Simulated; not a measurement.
# TiO: tests of the settings

This session on TiO sets out to make a base run at the listed cell, then test the functional.

Method: DFT PBE, scalar-relativistic, plane waves, PAW for the base; runs at other levels say so in their headings and inputs.

## 1. Starting point

The structure is monoclinic, space group C2/m (No. 12). The conventional cell has a = 9.340 Å, b = 4.142 Å, c = 5.855 Å, α = 90.00°, β = 107.53°, γ = 90.00°. Ti (site symmetry 2/m) is surrounded by 4 O at 2.03 to 2.23 Å. Ti (site symmetry m) has 5 O at 1.95 to 2.17 Å in its first shell of neighbours. Ti (site symmetry m) is surrounded by 5 O at 2.07 to 2.11 Å. Around O (site symmetry m) lie 5 Ti at 1.95 to 2.23 Å. O (site symmetry m) has 5 Ti at 2.03 to 2.17 Å in its first shell of neighbours. Around O (site symmetry 2/m) lie 4 Ti at 2.04 to 2.07 Å.

Coordinates:

```
Ti O
1.0
     4.67000   -2.07100    0.00000
     4.67000    2.07100    0.00000
    -1.76356    0.00000    5.58309
Ti O
5 5
Direct
  0.00000 0.00000 0.50000
  0.33600 0.33600 0.16400
  0.66400 0.66400 0.83600
  0.34000 0.34000 0.66660
  0.66000 0.66000 0.33340
  0.18100 0.18100 0.32400
  0.81900 0.81900 0.67600
  0.16500 0.16500 0.81900
  0.83500 0.83500 0.18100
  0.50000 0.50000 0.00000
```

The structure comes from the Crystallography Open Database; it is used as listed.

## 2. Probe: one point at the start

input.yaml reads:

```yaml
crystal:
  lattice:
    - [4.669998468, -2.071, 0.0]
    - [4.669998468, 2.071, 0.0]
    - [-1.763559176, 0.0, 5.583089112]
  atoms:
    - { symbol: Ti, position: [0.0, 0.0, 0.5], spin: 1.0 }
    - { symbol: Ti, position: [0.336, 0.336, 0.164], spin: 1.0 }
    - { symbol: Ti, position: [0.664, 0.664, 0.836], spin: 1.0 }
    - { symbol: Ti, position: [0.34, 0.34, 0.6666], spin: 1.0 }
    - { symbol: Ti, position: [0.66, 0.66, 0.3334], spin: 1.0 }
    - { symbol: O, position: [0.181, 0.181, 0.324] }
    - { symbol: O, position: [0.819, 0.819, 0.676] }
    - { symbol: O, position: [0.165, 0.165, 0.819] }
    - { symbol: O, position: [0.835, 0.835, 0.181] }
    - { symbol: O, position: [0.5, 0.5, 0.0] }
basis:
  ecutwfc: 420
kpoints:
  mp_grid: { grid: [6, 6, 4] }
hamiltonian:
  xc: pbe
scf:
  occupations: { method: gaussian, width: 0.1 }
output:
  forces: true
  stress: true
  eigenvalues: true
  populations: true
magnetization:
  spin_polarized: true
```

Launch:

```
$ dft run input.yaml --threads 2 --pin off --max-ram 5120MiB --backend cpu --events-out ev --progress --plain --runs-dir out
```

The program printed, cut to the lines that bear on the results:

```text
[...]
WARN: the starting moments were not kept: the SCF closed with an absolute magnetisation of 1.8e-5 μB, where they sum to 5 μB in size (5 sites). That is at most 0.1 of that sum. Measured as dr2_m measures the in/out step, that magnetisation stands 5.6e-11 eV from none, at or under the [...]
SCF converged after 16 iterations
Magnetization: -0.0000 μB (45.0000 up, 45.0000 down)
Absolute magnetization: 0.0000 μB (∫|ρ↑−ρ↓|, with the PAW one-centre terms)
Spin contamination: 0.0000 ħ² per cell (⟨S²⟩ above its minimum at these occupations)
[...]
Free energy (F): -15347.828887 eV
[...]
E sigma→0 (E₀):  -15347.814593 eV
Entropy (-TS):   -0.028588 eV (-2.859 meV/atom)
Fermi energy:    14.626569 eV
[...]
--- Forces (eV/Å), atoms counted from 1 ---
  atom   1  Ti     0.00000000     0.00000000    -0.00000000
  atom   2  Ti     1.06984957    -0.00000000    -0.32539292
  atom   3  Ti    -1.06984957     0.00000000     0.32539292
  atom   4  Ti     0.86588241     0.00000000     0.39299986
  atom   5  Ti    -0.86588241    -0.00000000    -0.39299986
  atom   6  O     -1.78022385     0.00000000     0.94115316
  atom   7  O      1.78022385    -0.00000000    -0.94115316
  atom   8  O      0.12998101     0.00000000     0.73634602
[...]
--- Stress (GPa, compression-positive) ---
        1.924575      -0.000000      -1.571279
       -0.000000       4.648632       0.000000
       -1.571279       0.000000       0.314618
  P = ⅓ Tr σ = 2.2959 GPa (22.959 kbar)
--- Band table (eV; the first three rows and the last of 94) ---
[...]
--- Löwdin populations: 10 sites ---
  site symbol       q [e]    m [muB]
     0     Ti     11.3877     0.0000
     1     Ti     11.1824     0.0000
     2     Ti     11.1824     0.0000
     3     Ti     11.2240    -0.0000
     4     Ti     11.2240    -0.0000
     5      O      6.6635     0.0000
     6      O      6.6635     0.0000
     7      O      6.6697    -0.0000
     8      O      6.6697    -0.0000
     9      O      6.6854     0.0000
  spilling = 0.004974 (of n_electrons = 90.000000)
```

Run time: 77 s. Hardware: 2 threads of Intel Xeon at 2.50GHz (Skylake/Cascade Lake), shared host; peak memory 0.73 GiB.

By site:

| atom | Löwdin electrons |
| --- | --- |
| Ti1 | 11.39 |
| Ti2 | 11.18 |
| Ti3 | 11.18 |
| Ti4 | 11.22 |
| Ti5 | 11.22 |
| O6 | 6.66 |
| O7 | 6.66 |
| O8 | 6.67 |
| O9 | 6.67 |
| O10 | 6.69 |

The Löwdin counts miss 0.45 of the 90 electrons, which the atomic orbitals do not span, so they are no charges.

Read-out: pressure 2.3 GPa, largest force 2.01 eV/Å, gap on this mesh none (metal). The gap decides the next run's mesh: 10×10×6 points.

## 3. Base run on a denser mesh

input.yaml reads:

```yaml
crystal:
  lattice:
    - [4.669998468, -2.071, 0.0]
    - [4.669998468, 2.071, 0.0]
    - [-1.763559176, 0.0, 5.583089112]
  atoms:
    - { symbol: Ti, position: [0.0, 0.0, 0.5] }
    - { symbol: Ti, position: [0.336, 0.336, 0.164] }
    - { symbol: Ti, position: [0.664, 0.664, 0.836] }
    - { symbol: Ti, position: [0.34, 0.34, 0.6666] }
    - { symbol: Ti, position: [0.66, 0.66, 0.3334] }
    - { symbol: O, position: [0.181, 0.181, 0.324] }
    - { symbol: O, position: [0.819, 0.819, 0.676] }
    - { symbol: O, position: [0.165, 0.165, 0.819] }
    - { symbol: O, position: [0.835, 0.835, 0.181] }
    - { symbol: O, position: [0.5, 0.5, 0.0] }
basis:
  ecutwfc: 420
kpoints:
  mp_grid: { grid: [10, 10, 6] }
hamiltonian:
  xc: pbe
scf:
  occupations: { method: gaussian, width: 0.1 }
output:
  forces: true
  stress: true
  eigenvalues: true
  populations: true
```

Launch:

```
$ dft run input.yaml --threads 2 --pin off --max-ram 5120MiB --backend cpu --events-out ev --progress --plain --runs-dir out
```

The program printed, cut to the lines that bear on the results:

```text
Warning: RAYON_NUM_THREADS=2 ignored (pool sized by the plan → 2); use --threads N
[...]
Pseudopotentials: kind: paw
Pseudopotential: Ti, paw, valence charge 12, recommended cutoff 420 eV (normal), Ti.paw
Pseudopotential: O, paw, valence charge 6, recommended cutoff 420 eV (normal), O.paw
Functional definition: PBE
[...]
Crystal: 10 atoms, lattice volume = 107.994 Å³
Basis set: ecut = 420 eV, 2097 PW (Γ), exchange–correlation on 72×72×80 points (8 copies of the dense FFT grid, shifted against one another)
Bands: 55, of which v1, the nominal top of the filled ones, is band 45 counted from 1 (44 counted from 0)
Symmetry: 4 space group operations
Space group: C2/m (ITA 12), of the structure as read, at distance tolerance 4.8e-5 Å
k-points: 172 of 600
[...]
SCF iter   1: F=—  HF=-15347.859515 eV  |F-HF|=—  |Δ(HF+E_count)|=         —  Δρ=1.24e-2  dr2=3.02e-1  ethr=1.77e-3  ⟨swp⟩=4.5  Hψ=35429  notcnv=0
[...]
  atom   2  Ti     1.09775277    -0.00000000    -0.30452523
  atom   3  Ti    -1.09775277     0.00000000     0.30452523
  atom   4  Ti     0.89377154     0.00000000     0.39712524
  atom   5  Ti    -0.89377154    -0.00000000    -0.39712524
  atom   6  O     -1.79588580     0.00000000     0.93354062
  atom   7  O      1.79588580    -0.00000000    -0.93354062
  atom   8  O      0.12466822     0.00000000     0.73560705
[...]
--- Stress (GPa, compression-positive) ---
        2.029555      -0.000000      -1.561336
       -0.000000       4.511443       0.000000
       -1.561335       0.000000       0.318483
  P = ⅓ Tr σ = 2.2865 GPa (22.865 kbar)
--- Band table (eV; the first three rows and the last of 172) ---
[...]
--- Löwdin populations: 10 sites ---
  site symbol       q [e]
     0     Ti     11.3885
     1     Ti     11.1824
     2     Ti     11.1824
     3     Ti     11.2238
     4     Ti     11.2238
     5      O      6.6636
     6      O      6.6636
     7      O      6.6698
     8      O      6.6698
     9      O      6.6850
  spilling = 0.004971 (of n_electrons = 90.000000)
```

Wall time 1.7 min (2 threads of Intel Xeon at 2.50GHz (Skylake/Cascade Lake), shared host); peak memory 0.92 GiB.

Per atom:

| atom | Löwdin electrons |
| --- | --- |
| Ti1 | 11.39 |
| Ti2 | 11.18 |
| Ti3 | 11.18 |
| Ti4 | 11.22 |
| Ti5 | 11.22 |
| O6 | 6.66 |
| O7 | 6.66 |
| O8 | 6.67 |
| O9 | 6.67 |
| O10 | 6.69 |

The Löwdin counts miss 0.45 of the 90 electrons, which the atomic orbitals do not span, so they are no charges.

Read-out: -1534.7822 eV/atom at zero smearing, pressure 2.29 GPa, largest force 2.024 eV/Å and no gap on the mesh.

## 4. Functional: LDA

input.yaml: that of step 3 with these lines changed.

```diff
@@ -21,3 +21,3 @@
 hamiltonian:
-  xc: pbe
+  xc: lda
 scf:
@@ -28,2 +28 @@
   eigenvalues: true
-  populations: true
```

Launch:

```
$ dft run input.yaml --threads 2 --pin off --max-ram 5120MiB --backend cpu --events-out ev --progress --plain --runs-dir out
```

The program printed, cut to the lines that bear on the results:

```text
Warning: RAYON_NUM_THREADS=2 ignored (pool sized by the plan → 2); use --threads N
[...]
Pseudopotentials: kind: paw
Pseudopotential: Ti, paw, valence charge 12, recommended cutoff 420 eV (normal), Ti.paw
Pseudopotential: O, paw, valence charge 6, recommended cutoff 420 eV (normal), O.paw
Functional definition: SPW92
[...]
Crystal: 10 atoms, lattice volume = 107.994 Å³
Basis set: ecut = 420 eV, 2097 PW (Γ)
Bands: 55, of which v1, the nominal top of the filled ones, is band 45 counted from 1 (44 counted from 0)
Symmetry: 4 space group operations
Space group: C2/m (ITA 12), of the structure as read, at distance tolerance 4.8e-5 Å
k-points: 172 of 600
[...]
SCF iter   1: F=—  HF=-15041.894038 eV  |F-HF|=—  |Δ(HF+E_count)|=         —  Δρ=1.96e-2  dr2=4.79e-1  ethr=1.77e-3  ⟨swp⟩=4.5  Hψ=35532  notcnv=0
[...]
SCF iter   7: F=-15041.813493 eV  HF=-15041.813493 eV  |F-HF|=1.21e-8  |Δ(HF+E_count)|=   2.77e-8  Δρ=3.67e-6  dr2=1.71e-8  ethr=1.11e-10  ⟨swp⟩=12.3  Hψ=36645  notcnv=0
[...]
SCF converged after 7 iterations
Free energy (F): -15041.813493 eV
[...]
E sigma→0 (E₀):  -15041.800922 eV
Entropy (-TS):   -0.025142 eV (-2.514 meV/atom)
Fermi energy:    14.219865 eV
[...]
--- Forces (eV/Å), atoms counted from 1 ---
  atom   1  Ti    -0.00000000     0.00000000     0.00000000
  atom   2  Ti     0.86145336    -0.00000000    -0.52892361
  atom   3  Ti    -0.86145336     0.00000000     0.52892361
  atom   4  Ti     0.48612384     0.00000000     0.53036297
  atom   5  Ti    -0.48612384    -0.00000000    -0.53036297
  atom   6  O     -1.60653246     0.00000000     1.14713034
  atom   7  O      1.60653246    -0.00000000    -1.14713034
  atom   8  O      0.34215437     0.00000000     0.53218128
[...]
--- Stress (GPa, compression-positive) ---
      -12.191518      -0.000000      -1.509393
       -0.000000      -9.611790      -0.000000
       -1.509393      -0.000000     -13.705848
  P = ⅓ Tr σ = -11.8364 GPa (-118.364 kbar)
--- Band table (eV; the first three rows and the last of 172) ---
[...]
```

Wall time 77 s (2 threads of Intel Xeon at 2.50GHz (Skylake/Cascade Lake), shared host); peak memory 0.92 GiB.

This run gives -1504.1801 eV/atom at zero smearing, pressure -11.84 GPa, largest force 1.974 eV/Å and no gap on the mesh.

## 5. Functional set to PBEsol

input.yaml: that of step 4 with these lines changed.

```diff
@@ -21,3 +21,3 @@
 hamiltonian:
-  xc: lda
+  xc: pbesol
 scf:
```

Launch:

```
$ dft run input.yaml --threads 2 --pin off --max-ram 5120MiB --backend cpu --events-out ev --progress --plain --runs-dir out
```

The program printed, cut to the lines that bear on the results:

```text
Warning: RAYON_NUM_THREADS=2 ignored (pool sized by the plan → 2); use --threads N
[...]
Pseudopotentials: kind: paw
Pseudopotential: Ti, paw, valence charge 12, recommended cutoff 420 eV (normal), Ti.paw
Pseudopotential: O, paw, valence charge 6, recommended cutoff 420 eV (normal), O.paw
Functional definition: PBEsol
[...]
Crystal: 10 atoms, lattice volume = 107.994 Å³
Basis set: ecut = 420 eV, 2097 PW (Γ), exchange–correlation on 72×72×80 points (8 copies of the dense FFT grid, shifted against one another)
Bands: 55, of which v1, the nominal top of the filled ones, is band 45 counted from 1 (44 counted from 0)
Symmetry: 4 space group operations
Space group: C2/m (ITA 12), of the structure as read, at distance tolerance 4.8e-5 Å
k-points: 172 of 600
[...]
SCF iter   1: F=—  HF=-15186.974078 eV  |F-HF|=—  |Δ(HF+E_count)|=         —  Δρ=1.93e-2  dr2=4.86e-1  ethr=1.77e-3  ⟨swp⟩=4.6  Hψ=35598  notcnv=0
[...]
SCF converged after 7 iterations
Free energy (F): -15186.894536 eV
[...]
E sigma→0 (E₀):  -15186.882196 eV
Entropy (-TS):   -0.024682 eV (-2.468 meV/atom)
Fermi energy:    14.474554 eV
[...]
--- Forces (eV/Å), atoms counted from 1 ---
  atom   1  Ti    -0.00000000     0.00000000     0.00000000
  atom   2  Ti     0.95759029    -0.00000000    -0.41675360
  atom   3  Ti    -0.95759029     0.00000000     0.41675360
  atom   4  Ti     0.64948074     0.00000000     0.44676601
  atom   5  Ti    -0.64948074    -0.00000000    -0.44676601
  atom   6  O     -1.71692498     0.00000000     1.01701049
  atom   7  O      1.71692498    -0.00000000    -1.01701049
  atom   8  O      0.22368115     0.00000000     0.65348344
[...]
--- Stress (GPa, compression-positive) ---
       -5.788747      -0.000000      -1.545292
       -0.000000      -3.179957      -0.000000
       -1.545290      -0.000000      -7.423370
  P = ⅓ Tr σ = -5.4640 GPa (-54.640 kbar)
--- Band table (eV; the first three rows and the last of 172) ---
[...]
```

It took 64 s on 2 threads of Intel Xeon at 2.50GHz (Skylake/Cascade Lake), shared host; peak memory 0.93 GiB.

Result: -1518.6882 eV/atom at zero smearing, pressure -5.46 GPa, largest force 1.996 eV/Å and no gap on the mesh.

## 6. Functional: r2SCAN

input.yaml: that of step 5 with these lines changed.

```diff
@@ -17,3 +17,3 @@
 basis:
-  ecutwfc: 420
+  ecutwfc: 500
 kpoints:
@@ -21,3 +21,3 @@
 hamiltonian:
-  xc: pbesol
+  xc: r2scan
 scf:
```

Launch:

```
$ dft run input.yaml --threads 2 --pin off --max-ram 5120MiB --backend cpu --events-out ev --progress --plain --runs-dir out
```

The program printed, cut to the lines that bear on the results:

```text
Warning: RAYON_NUM_THREADS=2 ignored (pool sized by the plan → 2); use --threads N
[...]
Pseudopotentials: kind: paw
Pseudopotential: Ti, paw, valence charge 12, recommended cutoff 500 eV (meta_gga), Ti.paw
Pseudopotential: O, paw, valence charge 6, recommended cutoff 500 eV (meta_gga), O.paw
Functional definition: r2SCAN
[...]
Crystal: 10 atoms, lattice volume = 107.994 Å³
Basis set: ecut = 500 eV, 2729 PW (Γ), exchange–correlation on 160×160×180 points (64 copies of the dense FFT grid, shifted against one another)
Bands: 55, of which v1, the nominal top of the filled ones, is band 45 counted from 1 (44 counted from 0)
Symmetry: 4 space group operations
Space group: C2/m (ITA 12), of the structure as read, at distance tolerance 4.8e-5 Å
k-points: 172 of 600
[...]
SCF converged after 8 iterations
Free energy (F): -15378.730699 eV
[...]
E sigma→0 (E₀):  -15378.720109 eV
Entropy (-TS):   -0.021180 eV (-2.118 meV/atom)
Fermi energy:    14.696772 eV
[...]
--- Forces (eV/Å), atoms counted from 1 ---
  atom   1  Ti    -0.00000000     0.00000000    -0.00000000
  atom   2  Ti     1.24283724    -0.00000000    -0.17433320
  atom   3  Ti    -1.24283724     0.00000000     0.17433320
  atom   4  Ti     1.20136525     0.00000000     0.43837258
  atom   5  Ti    -1.20136525    -0.00000000    -0.43837258
  atom   6  O     -1.66787123     0.00000000     1.05094470
  atom   7  O      1.66787123    -0.00000000    -1.05094470
  atom   8  O      0.28060842     0.00000000     0.76880446
[...]
--- Stress (GPa, compression-positive) ---
       -1.655216      -0.000000      -1.395299
       -0.000000       0.837875      -0.000000
       -1.395299      -0.000000      -3.377491
  P = ⅓ Tr σ = -1.3983 GPa (-13.983 kbar)
--- Band table (eV; the first three rows and the last of 172) ---
[...]
```

It took 2.4 min on 2 threads of Intel Xeon at 2.50GHz (Skylake/Cascade Lake), shared host; peak memory 1.3 GiB.

Read-out: -1537.8720 eV/atom at zero smearing, pressure -1.40 GPa, largest force 1.971 eV/Å and no gap on the mesh.

## 7. The sweep of the functional side by side

The atoms stay where they are; pressure is positive in compression.

| functional | mesh | cutoff (eV) | gap on the mesh (eV) | pressure (GPa) | largest force (eV/Å) | CPU time | time against the first |
| --- | --- | --- | --- | --- | --- | --- | --- |
| PBE | 10×10×6 | 420 | metal | 2.3 | 2.024 | 3.3 min | 1 |
| LDA | 10×10×6 | 420 | metal | -11.8 | 1.974 | 2.5 min | 0.76 |
| PBEsol | 10×10×6 | 420 | metal | -5.5 | 1.996 | 2.1 min | 0.63 |
| r2SCAN | 10×10×6 | 500 | metal | -1.4 | 1.971 | 4.6 min | 1.4 |

Times: CPU seconds on a shared machine, a rough guide.

## 8. Results

| quantity | value |
| --- | --- |
| base run | pressure 2.3 GPa, largest force 2.02 eV/Å, no gap on the mesh |
| gap on the mesh (eV) by functional | PBE: metal; LDA: metal; PBEsol: metal; r2SCAN: metal |

What this shows: No run finds a gap on its mesh. At this one cell the pressure rises in the order LDA, PBEsol, r2SCAN, PBE: the lower it is, the smaller the cell that the functional prefers. The listed cell is far from this method's equilibrium (2.3 GPa, forces up to 2.02 eV/Å), so its values are not those of the relaxed crystal. The final runs have no spin polarisation, so a magnetic state may lie lower.
